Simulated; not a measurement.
## SrMg: convergence with n extra bands

Input of the first run (n extra bands 1); the others differ in this setting and in those tied to it:

File input.yaml:

```yaml
crystal:
  lattice:
    - [0.0, 3.499514, 3.499514]
    - [3.499514, 0.0, 3.499514]
    - [3.499514, 3.499514, 0.0]
  atoms:
    - { symbol: Sr, position: [0.5, 0.5, 0.5] }
    - { symbol: Mg, position: [0.0, 0.0, 0.0] }
hamiltonian:
  xc: lda
  pseudopotentials: { kind: paw, source: jth, xc_functional: pbe }
kpoints:
  mp_grid: { grid: [6, 6, 6] }
scf:
  occupations: { method: methfessel_paxton, width: 0.05 }
  n_extra_bands: 1
output:
  forces: true
  stress: true
  eigenvalues: true
```

Potentials or basis: JTH PAW.

Run with:

```console
$ dft run input.yaml --threads 2 --pin off --max-ram 5632MiB --backend cpu --events-out ev --progress --plain --runs-dir out
```

The cell comes from a database or a generator and needn't be the stable form of this composition.

Hardware: 2 threads of Arm Neoverse V2 (shared host).

```
n extra bands  energy less the tightest run, at zero smearing (meV/atom)  SCF cycles  CPU time (s)  peak memory (GiB)
            1                                                       0.00           6           2.8               0.36
            2                                                       0.00           6           2.3               0.35
            4                                                       0.00           6           2.7               0.35
            8                                                       0.00           6           3.1               0.36
           16                                                       0.00           6           3.4               0.39
           32                                                       0.00           6           4.9               0.43
```

Against the tightest run, the energy stays within 1 meV/atom from 1 on. The tightest run that finished is the yardstick and may itself not be fully converged.
